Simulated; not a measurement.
# GaB5Sb6: a closer look at a trial structure

The task, for GaB5Sb6: compute bands, density of states and charges.

Method: DFT PBE, scalar-relativistic, plane waves, PAW.

1 further run of the same task is left out (set aside as unsound or not needed).

**1. Starting point**

It takes space group P31m (No. 157, trigonal). The conventional cell has a = 6.615 Å, b = 6.615 Å, c = 6.300 Å, α = 90.00°, β = 90.00°, γ = 120.00°. Around Ga (site symmetry 3m) lie 4 Sb at 2.58 to 2.59 Å. Around B (site symmetry 3) lie 4 Sb at 2.26 to 2.32 Å. B (site symmetry m) has 4 Sb at 2.31 to 2.33 Å as nearest neighbours. Sb (site symmetry 3) has 4 B at 2.32 to 2.33 Å as nearest neighbours. Around Sb (site symmetry 3m) lie 3 B at 2.33 Å and 1 Ga at 2.59 Å. Sb (site symmetry m) is surrounded by 3 B at 2.26 to 2.31 Å and 1 Ga at 2.58 Å.

Coordinates:

```
Ga B Sb
1.0
     6.61530    0.00000    0.00000
    -3.30765    5.72902    0.00000
     0.00000    0.00000    6.30013
Ga B Sb
1 5 6
Direct
  0.00000 0.00000 0.50257
  0.33333 0.66667 0.49920
  0.66667 0.33333 0.49920
  0.00000 0.65672 0.00012
  0.65672 0.00000 0.00012
  0.34328 0.34328 0.00012
  0.33333 0.66667 0.86745
  0.00000 0.00000 0.91398
  0.66667 0.33333 0.86745
  0.00000 0.63149 0.36640
  0.63149 0.00000 0.36640
  0.36851 0.36851 0.36640
```

The cell was relaxed beforehand at this level, from a generated guess; it is a trial structure. At a tolerance of 0.02 Å it has space group P31m (No. 157); it has 19.90 Å³/atom, an uncorrected energy of +0.35 eV/atom over the elements.

**2. Static run: bands, density of states and charges**

The input, input.yaml:

```yaml
crystal:
  lattice:
    - [6.6152995604, 0.0, 0.0]
    - [-3.3076497802, 5.7290174729, 0.0]
    - [0.0, 0.0, 6.3001311034]
  atoms:
    - { symbol: Ga, position: [0.0, 0.0, 0.5025667413] }
    - { symbol: B, position: [0.3333333333, 0.6666666667, 0.4992002078] }
    - { symbol: B, position: [0.6666666667, 0.3333333333, 0.4992002078] }
    - { symbol: B, position: [0.0, 0.6567201639, 0.0001181943] }
    - { symbol: B, position: [0.6567201639, 0.0, 0.0001181943] }
    - { symbol: B, position: [0.3432798361, 0.3432798361, 0.0001181943] }
    - { symbol: Sb, position: [0.3333333333, 0.6666666667, 0.8674477314] }
    - { symbol: Sb, position: [0.0, 0.0, 0.9139797703] }
    - { symbol: Sb, position: [0.6666666667, 0.3333333333, 0.8674477314] }
    - { symbol: Sb, position: [0.0, 0.6314924203, 0.366400969] }
    - { symbol: Sb, position: [0.6314924203, 0.0, 0.366400969] }
    - { symbol: Sb, position: [0.3685075797, 0.3685075797, 0.366400969] }
basis:
  ecutwfc: 420
kpoints:
  mp_grid: { grid: [6, 6, 6] }
  band_path:
    path:
      - [[0.0, 0.0, 0.0], [0.5, 0.0, 0.0], [0.33333333, 0.33333333, 0.0], [0.0, 0.0, 0.0], [0.0, 0.0, 0.5], [0.5, 0.0, 0.5], [0.33333333, 0.33333333, 0.5], [0.0, 0.0, 0.5]]
      - [[0.5, 0.0, 0.5], [0.5, 0.0, 0.0]]
      - [[0.33333333, 0.33333333, 0.5], [0.33333333, 0.33333333, 0.0], [0.33333333, 0.33333333, -0.5]]
    npoints: 10
hamiltonian:
  xc: pbe
scf:
  occupations: { method: gaussian, width: 0.02 }
  n_extra_bands: 30
output:
  forces: true
  stress: true
  eigenvalues: true
  populations: true
  dos: { projected: true, de: 0.02, nscf_kmesh: { grid: [9, 9, 9] } }
  bader: false
  write_density: true
  write_potential: true
  elf: true
  volumetric_format: npy
```

Run with:

```bash
$ dft run input.yaml --threads 1 --pin off --max-ram 2560MiB --backend cpu --events-out ev --progress --plain --runs-dir out
```

The log of the run:

```text
Warning: RAYON_NUM_THREADS=1 ignored (pool sized by the plan → 1); use --threads N
scf.n_extra_bands = 30 over 59 filled bands (N_el = 118.0): the run solves 89 bands
Engine: dft, x86_64-unknown-linux-gnu
Pseudopotentials: kind: paw
Pseudopotential: Ga, paw, valence charge 13, recommended cutoff 420 eV (normal), Ga.paw
Pseudopotential: B, paw, valence charge 3, recommended cutoff 420 eV (normal), B.paw
Pseudopotential: Sb, paw, valence charge 15, recommended cutoff 420 eV (normal), Sb.paw
Functional definition: PBE
  parameter kappa = 0.804
  parameter beta = 0.06672455060314922
  exchange = pbe_x(kappa = kappa, mu = beta*pi^2/3)
  correlation = pbe_c(beta = beta)
Crystal: 12 atoms, lattice volume = 238.770 Å³
Basis set: ecut = 420 eV, 4617 PW (Γ), exchange–correlation on 90×90×90 points (8 copies of the dense FFT grid, shifted against one another)
Bands: 89, of which v1, the nominal top of the filled ones, is band 59 counted from 1 (58 counted from 0)
Symmetry: 6 space group operations
Space group: P31m (ITA 157), of the structure as read, at distance tolerance 6.2e-5 Å
k-points: 34 of 216 (time reversal used)
Non-local potential: Ga, projectors of the file, l = 0: 2, l = 1: 2, l = 2: 3, l = 3: 1
Non-local potential: B, projectors of the file, l = 0: 2, l = 1: 2, l = 2: 1
Non-local potential: Sb, projectors of the file, l = 0: 2, l = 1: 2, l = 2: 2, l = 3: 2
PAW form: soft (Blöchl's): semilocal exchange-correlation on the pseudo side does not see the compensation charge
PAW one-centre angular grid: Ga, 590 points (default); XC on 64 Gauss nodes
PAW one-centre angular grid: B, 110 points (default); XC on 64 Gauss nodes
PAW one-centre angular grid: Sb, 590 points (default); XC on 64 Gauss nodes
Initial density: superposition of atomic densities (neutral atoms: chi_scale 0, normalization atom), corrected by the library's trained network
Initial wavefunctions: pseudopotential atomic-orbital guess
Functional: x = pbe(κ = 0.804, μ = 0.2195149727645171), c = pbe(β = 0.06672455060314922)
SCF iter   1: F=—  HF=-43465.368573 eV  |F-HF|=—  |Δ(HF+E_count)|=         —  Δρ=2.68e-3  dr2=4.17e-2  ethr=1.77e-3  ⟨swp⟩=5.8  Hψ=12489  notcnv=0  defer=375
preconditioner: auto → Resta (q_TF=auto, 2.426 Å⁻¹)  ε∞=3.1  [insulator: Δε(μ)=0.553 eV  Ē_g=12.577 eV  σ=0.020 eV  W_gap=1.00  n_scr=70 (ndim 8)  ℏωp=18.3 eV  f_vac=0.011  D(μ)=0.00/eV (n_scr^D=0)  ε∞_Penn≈3.1]
SCF iter   2: F=—  HF=-43465.355897 eV  |F-HF|=—  |Δ(HF+E_count)|=   1.27e-2  Δρ=1.22e-3  dr2=5.76e-3  ethr=3.54e-5  ⟨swp⟩=3.0  Hψ=5734  notcnv=0  defer=797
SCF iter   3: F=—  HF=-43465.355316 eV  |F-HF|=—  |Δ(HF+E_count)|=   5.81e-4  Δρ=5.31e-4  dr2=8.47e-4  ethr=4.88e-6  ⟨swp⟩=2.1  Hψ=3161  notcnv=0  defer=797
SCF iter   4: F=—  HF=-43465.355474 eV  |F-HF|=—  |Δ(HF+E_count)|=   1.57e-4  Δρ=1.58e-4  dr2=6.33e-5  ethr=7.18e-7  ⟨swp⟩=2.0  Hψ=3639  notcnv=0  defer=797
SCF iter   5: F=—  HF=-43465.355495 eV  |F-HF|=—  |Δ(HF+E_count)|=   2.10e-5  Δρ=4.54e-5  dr2=4.66e-6  ethr=5.36e-8  ⟨swp⟩=2.0  Hψ=3213  notcnv=0  defer=797
SCF iter   6: F=—  HF=-43465.355498 eV  |F-HF|=—  |Δ(HF+E_count)|=   3.27e-6  Δρ=2.29e-5  dr2=1.03e-6  ethr=3.95e-9  ⟨swp⟩=2.6  Hψ=3931  notcnv=0  defer=797
SCF iter   7: F=—  HF=-43465.355498 eV  |F-HF|=—  |Δ(HF+E_count)|=   1.93e-8  Δρ=8.03e-6  dr2=1.58e-7  ethr=8.76e-10  ⟨swp⟩=2.0  Hψ=3215  notcnv=0  defer=797
SCF iter   8: F=-43465.355498 eV  HF=-43465.355498 eV  |F-HF|=9.62e-9  |Δ(HF+E_count)|=   9.84e-8  Δρ=1.88e-6  dr2=1.06e-8  ethr=8.47e-11  ⟨swp⟩=16.6  Hψ=23593  notcnv=0
SCF 1 converged in 8 iterations: F = -43465.355498 eV  dr2 = 1.06e-8
NSCF: frozen V_eff on 103 k-points
NSCF: frozen V_eff on 88 k-points
SCF converged after 8 iterations
Free energy (F): -43465.355498 eV
Harris-Foulkes:  -43465.355498 eV  (|F-HF|=9.62e-9)
Internal energy: -43465.355498 eV  (E = F + TS)
E sigma→0 (E₀):  -43465.355498 eV
Fermi energy:    10.298601 eV
--- Per-component energies (eV) ---
  E_band       = -1009.229638
  E_kinetic    = 1589.784867
  E_local      = -11959.869487  (includes V_loc(G=0)·N_el)
  E_nonlocal   = 2668.567995
  E_hartree    = 5464.433563
  E_xc         = -1055.285939
  E_vxc        = -820.375126  (∫ρ·V_xc dr)
  E_paw        = -29847.942162  (= ΣΔE_a)
  E_vpaw       = -3416.202350  (= ΣTr[D̂ρ^β])
  E_aug_tail   = -0.000140  (compensation charges beyond the density's cutoff)
  E_ewald      = -10325.044194
  E_smearing   = -0.000000  (= −TS)
  E_closure    = 0.000000  (closes the sum)
  Σ components = -43465.355498   (vs F -43465.355498, Δ=0.00e0)
--- Forces (eV/Å), atoms counted from 1 ---
  atom   1  Ga    -0.00000000     0.00000000     0.00278504
  atom   2  B     -0.00000000     0.00000000    -0.00309929
  atom   3  B     -0.00000000    -0.00000000    -0.00309929
  atom   4  B     -0.00044214     0.00076581     0.00039421
  atom   5  B      0.00088428    -0.00000000     0.00039421
  atom   6  B     -0.00044214    -0.00076581     0.00039421
  atom   7  Sb    -0.00000000    -0.00000000     0.00466113
  atom   8  Sb    -0.00000000     0.00000000    -0.00371421
  atom   9  Sb    -0.00000000     0.00000000     0.00466113
  atom  10  Sb    -0.00062691     0.00108584    -0.00111945
  atom  11  Sb     0.00125382    -0.00000000    -0.00111945
  atom  12  Sb    -0.00062691    -0.00108584    -0.00111945
  max |Σ_I F_I| component: 1.88e-5 eV/Å
--- Stress (GPa, compression-positive) ---
       -0.007311      -0.000000       0.000000
       -0.000000      -0.007311       0.000000
        0.000000       0.000000       0.022711
  P = ⅓ Tr σ = 0.0027 GPa (0.027 kbar)
--- Band table (eV; the first three rows and the last of 34) ---
  k-point 0: bands = ["-19.4755", "-19.4743", "-19.4743", "-19.4693", "-19.4693", "-19.4660", "-19.4503", "-19.4503", "-19.4494", "-19.4494", "-19.3414", "-19.3214", "-19.3214", "-19.3058", "-19.3058", "-19.2404", "-19.2404", "-19.2400", "-19.2329", "-19.2282", "-19.2260", "-19.2260", "-19.2159", "-19.2159", "-19.2057", "-19.2012", "-19.2012", "-19.1988", "-19.1985", "-19.1985", "-5.1045", "-5.0982", "-5.0982", "-5.0401", "-5.0401", "-3.3234", "-0.9916", "-0.2854", "-0.1197", "-0.1197", "-0.0083", "2.2653", "2.6740", "3.0282", "3.0282", "3.7264", "4.2693", "4.2693", "5.6980", "6.0253", "6.0253", "6.2759", "6.2759", "6.3549", "8.2431", "8.2431", "9.6749", "10.0335", "10.0335", "10.7290", "11.2300", "11.2300", "11.8870", "12.3761", "12.3761", "12.9976", "14.0932", "14.3448", "14.3638", "14.3638", "14.9406", "14.9406", "15.2255", "15.8331", "15.8331", "16.0166", "16.0956", "16.0956", "16.2215", "16.2339", "17.0387", "17.0387", "17.2828", "17.8814", "17.8814", "18.2360", "18.4643", "18.4643", "18.7806"]
  k-point 1: bands = ["-19.4755", "-19.4744", "-19.4744", "-19.4692", "-19.4692", "-19.4661", "-19.4503", "-19.4503", "-19.4494", "-19.4494", "-19.3414", "-19.3214", "-19.3214", "-19.3058", "-19.3058", "-19.2404", "-19.2404", "-19.2400", "-19.2329", "-19.2281", "-19.2260", "-19.2260", "-19.2160", "-19.2160", "-19.2056", "-19.2013", "-19.2013", "-19.1987", "-19.1985", "-19.1985", "-5.1042", "-5.0983", "-5.0983", "-5.0402", "-5.0402", "-3.2308", "-1.3051", "-0.2375", "-0.0800", "-0.0800", "0.0354", "2.4482", "2.7526", "2.8243", "2.8243", "3.4491", "4.3515", "4.3515", "6.0491", "6.0491", "6.0643", "6.3967", "6.3967", "6.8168", "8.3173", "8.3173", "8.7170", "9.8562", "9.8562", "10.8161", "11.6116", "11.6116", "12.5422", "12.5513", "12.5513", "12.9121", "13.3370", "13.6913", "13.6913", "14.0837", "14.5946", "14.5946", "14.7168", "15.6241", "15.6424", "15.6424", "16.1695", "16.3159", "16.3159", "17.1249", "17.1553", "17.1553", "17.2456", "18.1913", "18.1913", "18.2415", "18.5840", "18.5840", "18.8936"]
  k-point 2: bands = ["-19.4755", "-19.4744", "-19.4744", "-19.4692", "-19.4692", "-19.4665", "-19.4503", "-19.4503", "-19.4493", "-19.4493", "-19.3413", "-19.3213", "-19.3213", "-19.3058", "-19.3058", "-19.2404", "-19.2404", "-19.2400", "-19.2330", "-19.2279", "-19.2260", "-19.2260", "-19.2160", "-19.2160", "-19.2055", "-19.2014", "-19.2014", "-19.1987", "-19.1986", "-19.1986", "-5.1035", "-5.0985", "-5.0985", "-5.0404", "-5.0404", "-2.9577", "-1.9118", "-0.1279", "0.0079", "0.0079", "0.1221", "2.0572", "2.4709", "2.4709", "2.9900", "3.9232", "4.6076", "4.6076", "5.5748", "5.5748", "6.8067", "6.9429", "7.1187", "7.1187", "7.9414", "8.5147", "8.5147", "9.4864", "9.4864", "11.0230", "12.1132", "12.1547", "12.3506", "12.3506", "12.6625", "12.6625", "12.7747", "13.0171", "13.0171", "14.0705", "14.1172", "14.1172", "14.6837", "15.2135", "15.2135", "15.5721", "16.0973", "16.1678", "16.1678", "16.9223", "16.9976", "16.9976", "17.5531", "17.8805", "17.8805", "18.0457", "18.5973", "18.5973", "18.9994"]
  k-point 33: bands = ["-19.4784", "-19.4758", "-19.4758", "-19.4671", "-19.4671", "-19.4653", "-19.4543", "-19.4499", "-19.4499", "-19.4453", "-19.3412", "-19.3213", "-19.3213", "-19.3056", "-19.3056", "-19.2464", "-19.2464", "-19.2431", "-19.2272", "-19.2272", "-19.2204", "-19.2183", "-19.2183", "-19.2183", "-19.2076", "-19.2076", "-19.2014", "-19.2012", "-19.1931", "-19.1931", "-5.1018", "-5.1001", "-5.1001", "-5.0402", "-5.0402", "-2.0704", "-2.0704", "-1.6433", "-0.2559", "-0.2559", "0.1135", "2.5166", "2.5166", "2.9661", "4.7420", "4.7420", "4.8135", "4.9460", "4.9460", "5.0846", "6.6761", "6.9394", "6.9394", "7.8335", "7.8335", "8.1739", "8.1857", "8.7001", "8.7001", "10.7247", "10.9529", "10.9529", "11.9299", "11.9748", "11.9748", "13.0346", "13.0346", "13.1466", "13.9335", "13.9998", "13.9998", "14.7202", "14.7460", "14.7460", "15.6460", "15.7221", "15.7221", "16.8159", "16.8159", "17.2788", "17.2788", "17.3732", "17.4991", "17.8181", "18.0972", "18.0972", "18.8847", "18.8847", "18.9739"]
--- Löwdin populations: 12 sites ---
  site symbol       q [e]
     0     Ga     13.4689
     1      B      3.8968
     2      B      3.8968
     3      B      3.8398
     4      B      3.8398
     5      B      3.8398
     6     Sb     14.0904
     7     Sb     14.2353
     8     Sb     14.0904
     9     Sb     14.1927
    10     Sb     14.1927
    11     Sb     14.1927
  spilling = 0.001900 (of n_electrons = 118.000000)
```

It took 3.1 min on 1 thread of Intel Xeon 6975P-C (Granite Rapids), shared host; peak memory 1.4 GiB.

By site:

```
atom  Löwdin electrons
 Ga1             13.47
  B2              3.90
  B3              3.90
  B4              3.84
  B5              3.84
  B6              3.84
 Sb7             14.09
 Sb8             14.24
 Sb9             14.09
Sb10             14.19
Sb11             14.19
Sb12             14.19
```

The Löwdin counts miss 0.22 of the 118 electrons, which the atomic orbitals do not span, so they are no charges.

From bands.tsv, the levels nearest the gap at the path's corners, in eV from the valence-band top:

| point | band 56 | band 57 | band 58 | band 59 | band 60 | band 61 | band 62 | band 63 |
| --- | --- | --- | --- | --- | --- | --- | --- | --- |
| Γ | -1.79 | -0.36 | 0.00 | 0.00 | 0.70 | 1.20 | 1.20 | 1.85 |
| M | -1.88 | -1.85 | -1.58 | -1.35 | 0.58 | 2.21 | 2.31 | 2.34 |
| K | -2.26 | -1.66 | -1.17 | -1.17 | 0.70 | 0.94 | 0.94 | 2.48 |
| Γ | -1.79 | -0.36 | 0.00 | 0.00 | 0.70 | 1.20 | 1.20 | 1.85 |
| A | -1.36 | -1.36 | -0.78 | -0.78 | 1.17 | 1.49 | 1.82 | 1.82 |
| L | -2.97 | -2.56 | -2.04 | -2.03 | 0.77 | 1.04 | 1.97 | 2.16 |
| H | -2.65 | -2.19 | -1.90 | -1.90 | 0.76 | 1.20 | 1.20 | 1.46 |
| A | -1.36 | -1.36 | -0.78 | -0.78 | 1.17 | 1.49 | 1.82 | 1.82 |
| L | -2.97 | -2.56 | -2.04 | -2.03 | 0.77 | 1.04 | 1.97 | 2.16 |
| M | -1.88 | -1.85 | -1.58 | -1.35 | 0.58 | 2.21 | 2.31 | 2.34 |
| H | -2.65 | -2.19 | -1.90 | -1.90 | 0.76 | 1.20 | 1.20 | 1.46 |
| K | -2.26 | -1.66 | -1.17 | -1.17 | 0.70 | 0.94 | 0.94 | 2.48 |
| H2 | -2.65 | -2.19 | -1.90 | -1.90 | 0.76 | 1.20 | 1.20 | 1.46 |

Highest filled and lowest empty level along the path:

```
distance (1/Å)  highest filled (eV)  lowest empty (eV)
          0.00                 0.00               0.70
          0.22                -0.34               1.42
          0.44                -1.17               0.93
          0.61                -1.33               0.59
          0.74                -1.22               0.66
          0.86                -1.17               0.70
          1.12                -0.74               1.21
          1.37                -0.11               1.04
          1.60                -0.07               0.73
          1.80                -0.47               0.94
          2.00                -0.78               1.17
          2.22                -1.14               1.58
          2.44                -1.84               1.02
          2.61                -2.02               0.77
          2.74                -1.92               0.79
          2.86                -1.90               0.76
          3.12                -1.54               1.42
          3.37                -0.90               1.47
          3.54                -1.97               0.75
          3.74                -1.49               0.76
          3.94                -1.36               0.59
          4.09                -1.78               0.56
          4.29                -1.36               0.71
          4.49                -1.17               0.70
          4.69                -1.40               0.69
          4.89                -1.81               0.85
```

States per cell in windows of 1 eV, from dos.tsv and pdos.tsv (zero at the valence-band top):

| from | to | total | Ga 4p | B 2s | B 2p | Sb 5s | Sb 5p |
| --- | --- | --- | --- | --- | --- | --- | --- |
| -8 | -7 | 5.00 | 0.07 | 1.57 | 0.54 | 0.34 | 2.16 |
| -7 | -6 | 3.17 | 0.05 | 0.65 | 0.53 | 0.40 | 1.23 |
| -6 | -5 | 3.37 | 0.11 | 0.35 | 1.02 | 0.29 | 1.46 |
| -5 | -4 | 5.04 | 0.19 | 0.28 | 1.90 | 0.22 | 2.32 |
| -4 | -3 | 7.00 | 0.24 | 0.23 | 3.00 | 0.17 | 3.24 |
| -3 | -2 | 6.99 | 0.42 | 0.15 | 3.01 | 0.12 | 3.19 |
| -2 | -1 | 4.42 | 0.64 | 0.08 | 1.51 | 0.06 | 2.06 |
| -1 | 0 | 0.96 | 0.11 | 0.01 | 0.43 | 0.01 | 0.40 |
| 0 | 1 | 0.91 | 0.04 | 0.19 | 0.19 | 0.14 | 0.23 |
| 1 | 2 | 5.88 | 0.32 | 1.08 | 1.44 | 0.82 | 1.49 |
| 2 | 3 | 7.48 | 0.51 | 0.83 | 2.15 | 0.87 | 2.08 |
| 3 | 4 | 8.32 | 0.55 | 0.58 | 2.47 | 0.65 | 2.80 |
| 4 | 5 | 7.75 | 0.51 | 0.45 | 2.19 | 0.48 | 2.70 |
| 5 | 6 | 6.51 | 0.36 | 0.41 | 1.67 | 0.32 | 2.25 |

Below -8 eV lie 82 or so more states.

Density in a lattice plane of the grid's cell (edges 6.62 and 6.30 Å, at 0.000 of the third edge), which holds Ga and B and Sb.

Values in e/Å³, 12 rows by 12 columns:
```
22.04  4.29  0.37  0.08  0.04  0.07  0.21  0.49  0.55  0.49  0.57  4.28
 5.79  1.53  0.26  0.06  0.03  0.06  0.12  0.20  0.21  0.19  0.33  1.52
 0.60  0.40  0.14  0.04  0.02  0.03  0.06  0.06  0.06  0.07  0.15  0.40
 0.51  0.32  0.11  0.03  0.02  0.03  0.04  0.05  0.05  0.06  0.13  0.32
 5.40  0.95  0.17  0.04  0.02  0.04  0.09  0.15  0.16  0.15  0.22  0.95
52.06  3.62  0.24  0.06  0.04  0.08  0.28  0.70  0.79  0.43  0.41  3.62
 4.23  0.84  0.20  0.07  0.05  0.14  0.65  7.39  9.30  1.07  0.45  0.88
 0.27  0.19  0.11  0.05  0.04  0.13  0.72  9.87 12.49  1.18  0.31  0.22
 0.07  0.07  0.05  0.03  0.03  0.08  0.33  1.12  1.28  0.44  0.15  0.08
 0.10  0.08  0.05  0.02  0.02  0.05  0.18  0.46  0.55  0.29  0.12  0.09
 0.42  0.27  0.11  0.04  0.02  0.05  0.17  0.52  0.67  0.44  0.25  0.30
 4.40  1.27  0.26  0.07  0.03  0.06  0.22  0.58  0.29  0.65  0.52  1.30
```
Columns run along the first of these edges and rows up along the second, over one cell in 12 and 12 even steps from the bottom left corner. Atoms in the plane (fractional): Ga at (0.00, 0.50), B at (0.66, 0.00), Sb at (0.00, 0.91), Sb at (0.63, 0.37).

ELF in the same plane.

Values, 12 rows by 12 columns:
```
0.00 0.10 0.36 0.17 0.03 0.14 0.52 0.62 0.35 0.77 0.55 0.10
0.07 0.27 0.38 0.13 0.03 0.09 0.30 0.49 0.44 0.47 0.45 0.25
0.48 0.54 0.44 0.08 0.02 0.04 0.07 0.10 0.08 0.11 0.40 0.53
0.49 0.51 0.36 0.06 0.01 0.02 0.04 0.05 0.05 0.09 0.33 0.50
0.10 0.25 0.28 0.09 0.02 0.06 0.20 0.29 0.33 0.43 0.39 0.24
0.47 0.13 0.29 0.14 0.03 0.20 0.38 0.33 0.34 0.53 0.52 0.12
0.12 0.25 0.34 0.14 0.05 0.33 0.34 0.04 0.02 0.34 0.68 0.26
0.26 0.30 0.27 0.09 0.05 0.35 0.35 0.02 0.01 0.29 0.64 0.36
0.11 0.10 0.07 0.03 0.03 0.27 0.40 0.29 0.27 0.37 0.35 0.14
0.18 0.14 0.06 0.02 0.01 0.13 0.53 0.74 0.77 0.59 0.23 0.15
0.38 0.39 0.30 0.06 0.01 0.08 0.44 0.67 0.58 0.65 0.60 0.43
0.08 0.28 0.39 0.15 0.02 0.11 0.49 0.28 0.01 0.70 0.71 0.27
```
Columns run along the first of these edges and rows up along the second, over one cell in 12 and 12 even steps from the bottom left corner. Atoms in the plane (fractional): Ga at (0.00, 0.50), B at (0.66, 0.00), Sb at (0.00, 0.91), Sb at (0.63, 0.37).

Both are smooth fields of the valence electrons: close to the nuclei they are not physical.

Outside the cores ELF peaks at 0.88 on the B–Sb line, 0.9 Å from B; 0.73 on the Sb–Ga line, 1.3 Å from Sb.

(Continued in part 2 of 2.)
